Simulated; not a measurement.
# InSb: a line through an energy map, part 2 of 2

How does the energy of InSb (Imm2, No. 44; 2 atoms in the cell) vary with volume per atom, at stretch along c over the lengths across it = 0.942?

DFT PBE, scalar-relativistic, plane waves, PAW. The steps go on from the part before.

## 7. Grid point (29.93 Å³, 0.942)

input.yaml reads:

```yaml
crystal:
  lattice:
    - [-2.9035631342, 3.1851377644, 1.6181982842]
    - [2.9035631342, -3.1851377644, 1.6181982842]
    - [2.9035631342, 3.1851377644, -1.6181982842]
  atoms:
    - { symbol: In, position: [0.6230638026, 0.1230638026, 0.5] }
    - { symbol: Sb, position: [0.1261101974, 0.1261101974, 0.0] }
basis:
  ecutwfc: 420
kpoints:
  mp_grid: { grid: [18, 18, 18] }
hamiltonian:
  xc: pbe
  pseudopotentials: { kind: paw, paw: { folder: soft_1 } }
scf:
  occupations: { method: gaussian, width: 0.15 }
output:
  forces: true
  stress: true
  eigenvalues: true
```

Run with:

```bash
$ dft run input.yaml --threads 2 --pin off --max-ram 4096MiB --backend cpu --events-out ev --progress --plain --runs-dir out
```

Output, cut to the lines that bear on the results:

```text
Warning: RAYON_NUM_THREADS=2 ignored (pool sized by the plan → 2); use --threads N
[...]
Pseudopotentials: kind: paw
Pseudopotential: In, paw, valence charge 13, recommended cutoff 420 eV (normal), <dir>
Pseudopotential: Sb, paw, valence charge 15, recommended cutoff 420 eV (normal), <dir>
Functional definition: PBE
[...]
Crystal: 2 atoms, lattice volume = 59.862 Å³
Basis set: ecut = 420 eV, 1179 PW (Γ), exchange–correlation on 64×64×64 points (8 copies of the dense FFT grid, shifted against one another)
Bands: 18, of which v1, the nominal top of the filled ones, is band 14 counted from 1 (13 counted from 0)
Symmetry: 4 space group operations
Space group: Imm2 (ITA 44), of the structure as read, at distance tolerance 3.9e-5 Å
k-points: 865 of 5832 (time reversal used)
[...]
SCF iter   1: F=—  HF=-12082.495739 eV  |F-HF|=—  |Δ(HF+E_count)|=         —  Δρ=1.55e-2  dr2=1.99e-1  ethr=3.10e-3  ⟨swp⟩=5.8  Hψ=78385  notcnv=0
[...]
SCF iter   7: F=-12082.442055 eV  HF=-12082.442055 eV  |F-HF|=1.13e-8  |Δ(HF+E_count)|=   2.53e-7  Δρ=7.50e-6  dr2=6.46e-8  ethr=3.57e-10  ⟨swp⟩=7.2  Hψ=76056  notcnv=0
[...]
SCF converged after 7 iterations
Free energy (F): -12082.442055 eV
[...]
E sigma→0 (E₀):  -12082.436564 eV
Entropy (-TS):   -0.010981 eV (-5.491 meV/atom)
Fermi energy:    9.192713 eV
[...]
--- Forces (eV/Å), atoms counted from 1 ---
  atom   1  In     0.00000000     0.00000000    -0.00020840
  atom   2  Sb     0.00000000     0.00000000     0.00020834
[...]
--- Stress (GPa, compression-positive) ---
       -2.141733       0.000000       0.000000
        0.000000      -3.825599       0.000000
        0.000000       0.000000      -0.728108
  P = ⅓ Tr σ = -2.2318 GPa (-22.318 kbar)
--- Band table (eV; the first three rows and the last of 865) ---
  k-point 0: bands = ["-19.7304", "-19.6592", "-19.6315", "-19.6225", "-19.6225", "-5.4798", "-5.2506", "-5.2482", "-5.1878", "-5.1627", "-1.7194", "5.6118", "6.9953", "7.6034", "12.5536", "13.6580", "14.1086", "16.0554"]
[...]
```

Run time: 70 s. Hardware: 2 threads of Arm Neoverse N1, shared host; peak memory 1.1 GiB.

On the map this point reads 21 meV/atom.

## 8. Changing settings: mp_grid.shift [0.5, 0.5, 0.5], dispersion d3bj

input.yaml: that of step 7 with these lines changed.

```diff
@@ -11,3 +11,3 @@
 kpoints:
-  mp_grid: { grid: [18, 18, 18] }
+  mp_grid: { grid: [18, 18, 18], shift: [0.5, 0.5, 0.5] }
 hamiltonian:
@@ -15,2 +15,3 @@
   pseudopotentials: { kind: paw, paw: { folder: soft_1 } }
+  dispersion: d3bj
 scf:
@@ -19,3 +20,3 @@
   forces: true
+  eigenvalues: true
   stress: true
-  eigenvalues: true
```

Run with:

```bash
$ dft run input.yaml --threads 2 --pin off --max-ram 4096MiB --backend cpu --events-out ev --progress --plain --runs-dir out
```

Output, cut to the lines that bear on the results:

```text
Warning: RAYON_NUM_THREADS=2 ignored (pool sized by the plan → 2); use --threads N
[...]
Pseudopotentials: kind: paw
Pseudopotential: In, paw, valence charge 13, recommended cutoff 420 eV (normal), <dir>
Pseudopotential: Sb, paw, valence charge 15, recommended cutoff 420 eV (normal), <dir>
Functional definition: PBE
[...]
Crystal: 2 atoms, lattice volume = 59.862 Å³
Basis set: ecut = 420 eV, 1179 PW (Γ), exchange–correlation on 64×64×64 points (8 copies of the dense FFT grid, shifted against one another)
Bands: 18, of which v1, the nominal top of the filled ones, is band 14 counted from 1 (13 counted from 0)
Symmetry: 4 space group operations
Space group: Imm2 (ITA 44), of the structure as read, at distance tolerance 3.9e-5 Å
k-points: 864 of 5832 (time reversal used)
[...]
SCF iter   1: F=—  HF=-12083.257783 eV  |F-HF|=—  |Δ(HF+E_count)|=         —  Δρ=1.56e-2  dr2=1.99e-1  ethr=3.10e-3  ⟨swp⟩=5.8  Hψ=78305  notcnv=0
[...]
SCF iter   7: F=-12083.203986 eV  HF=-12083.203986 eV  |F-HF|=1.08e-8  |Δ(HF+E_count)|=   2.57e-7  Δρ=7.50e-6  dr2=6.40e-8  ethr=3.57e-10  ⟨swp⟩=7.2  Hψ=75554  notcnv=0
[...]
SCF converged after 7 iterations
Free energy (F): -12083.203986 eV
[...]
E sigma→0 (E₀):  -12083.198648 eV
Entropy (-TS):   -0.010676 eV (-5.338 meV/atom)
Fermi energy:    9.191228 eV
[...]
--- Forces (eV/Å), atoms counted from 1 ---
  atom   1  In     0.00000000     0.00000000    -0.00022828
  atom   2  Sb     0.00000000     0.00000000     0.00022823
[...]
--- Stress (GPa, compression-positive) ---
       -4.187184       0.000000       0.000000
        0.000000      -5.926966       0.000000
        0.000000       0.000000      -2.794419
  P = ⅓ Tr σ = -4.3029 GPa (-43.029 kbar)
--- Band table (eV; the first three rows and the last of 864) ---
  k-point 0: bands = ["-19.7282", "-19.6610", "-19.6334", "-19.6232", "-19.6231", "-5.4677", "-5.2488", "-5.2480", "-5.1925", "-5.1666", "-1.6571", "5.4322", "7.1890", "7.7073", "12.6823", "13.1990", "14.0023", "15.7875"]
[...]
```

Run time: 70 s. Hardware: 2 threads of Arm Neoverse N1, shared host; peak memory 1.1 GiB.

| run | ending | energy change | pressure (GPa) | gap (eV) | force (eV/Å) | cycles | time |
| --- | --- | --- | --- | --- | --- | --- | --- |
| step 7 | converged | 0 | -2.2 | 0.00 | 0.00 | 7 | 70 s |
| variant | converged | -381.0 meV/atom (dispersion and other settings together) | -4.3 | 0.00 | 0.00 | 7 | 70 s |

Changing the k-point mesh and dispersion term moves the energy by -381.0 meV/atom, and the pressure goes from -2.2 to -4.3 GPa.

## 9. The run at (31.63 Å³, 0.942)

input.yaml: that of step 7 with these lines changed.

```diff
@@ -2,5 +2,5 @@
   lattice:
-    - [-2.9035631342, 3.1851377644, 1.6181982842]
-    - [2.9035631342, -3.1851377644, 1.6181982842]
-    - [2.9035631342, 3.1851377644, -1.6181982842]
+    - [-2.9573697084, 3.2441622608, 1.6481854765]
+    - [2.9573697084, -3.2441622608, 1.6481854765]
+    - [2.9573697084, 3.2441622608, -1.6481854765]
   atoms:
```

Run with:

```bash
$ dft run input.yaml --threads 2 --pin off --max-ram 4096MiB --backend cpu --events-out ev --progress --plain --runs-dir out
```

Output, cut to the lines that bear on the results:

```text
Warning: RAYON_NUM_THREADS=2 ignored (pool sized by the plan → 2); use --threads N
[...]
Pseudopotentials: kind: paw
Pseudopotential: In, paw, valence charge 13, recommended cutoff 420 eV (normal), <dir>
Pseudopotential: Sb, paw, valence charge 15, recommended cutoff 420 eV (normal), <dir>
Functional definition: PBE
[...]
Crystal: 2 atoms, lattice volume = 63.252 Å³
Basis set: ecut = 420 eV, 1243 PW (Γ), exchange–correlation on 64×64×64 points (8 copies of the dense FFT grid, shifted against one another)
Bands: 18, of which v1, the nominal top of the filled ones, is band 14 counted from 1 (13 counted from 0)
Symmetry: 4 space group operations
Space group: Imm2 (ITA 44), of the structure as read, at distance tolerance 4.0e-5 Å
k-points: 865 of 5832 (time reversal used)
[...]
SCF iter   1: F=—  HF=-12082.432701 eV  |F-HF|=—  |Δ(HF+E_count)|=         —  Δρ=1.49e-2  dr2=2.04e-1  ethr=3.10e-3  ⟨swp⟩=5.8  Hψ=78321  notcnv=0
[...]
SCF iter   7: F=-12082.376306 eV  HF=-12082.376306 eV  |F-HF|=4.35e-9  |Δ(HF+E_count)|=   1.92e-7  Δρ=7.14e-6  dr2=5.06e-8  ethr=3.57e-10  ⟨swp⟩=7.1  Hψ=73553  notcnv=0
[...]
SCF converged after 7 iterations
Free energy (F): -12082.376306 eV
[...]
E sigma→0 (E₀):  -12082.370404 eV
Entropy (-TS):   -0.011804 eV (-5.902 meV/atom)
Fermi energy:    8.430534 eV
[...]
--- Forces (eV/Å), atoms counted from 1 ---
  atom   1  In     0.00000000    -0.00000000    -0.00045861
  atom   2  Sb     0.00000000     0.00000000     0.00045865
[...]
--- Stress (GPa, compression-positive) ---
       -3.815447       0.000000      -0.000000
        0.000000      -5.110766      -0.000000
       -0.000000      -0.000000      -2.720340
  P = ⅓ Tr σ = -3.8822 GPa (-38.822 kbar)
--- Band table (eV; the first three rows and the last of 865) ---
  k-point 0: bands = ["-20.4278", "-20.3683", "-20.3445", "-20.3307", "-20.3301", "-6.1576", "-5.9526", "-5.9511", "-5.9052", "-5.8839", "-2.1325", "4.7763", "6.4129", "6.9835", "11.8950", "12.6278", "13.2057", "14.9830"]
[...]
```

Wall time 73 s (2 threads of Arm Neoverse N1, shared host); peak memory 1.1 GiB.

That is 54 meV/atom from the zero.

## 10. What came out

What follows sums up all 2 parts.

```
volume per atom (Å³)  step  energy (meV/atom)  slope (meV/atom per Å³)  pressure (GPa)
               24.85     3                 88                      −52             8.4
               26.54     4                 27                      −22             3.5
               28.24     5                  9                       −1             0.1
               29.93     7                 21                       14            −2.2
               31.63     9                 54                       24            −3.9
```

Energies count from the relaxed crystal. Slopes come from the forces (and the stress, where the cell changes), not from differences of energies.

| run | outcome |
| --- | --- |
| step 6, run with mixing.algorithm msr1, mixing.beta 0.9, mixing.ndim 4, eigensolver.kind davidson, accuracy low (against step 5) | 0.0 meV/atom |
| step 8, run with mp_grid.shift [0.5, 0.5, 0.5], dispersion d3bj (against step 7) | -381.0 meV/atom; the pressure goes from -2.2 to -4.3 GPa |

What this shows: The lowest point computed on the line is at 28.24 Å³, 9 meV/atom from the zero. Energies and slopes round the minimum, fitted together, put the minimum at 28.322 Å³, with a curvature of about 10 meV/atom per (Å³)². V·d²E/dV² there is about 46 GPa, a bulk modulus under this line's constraint. The well is lopsided: two grid steps out, the energy rises by 80 meV/atom towards smaller values and 45 meV/atom towards larger ones. The highest point computed, at 24.85 Å³, lies 80 meV/atom above the lowest. This is one cut through a surface in two coordinates; the map's lowest point lies off it. A rigid map gives upper bounds: relaxing the other coordinates can only lower a point. Spin-orbit coupling is left out for Sb.
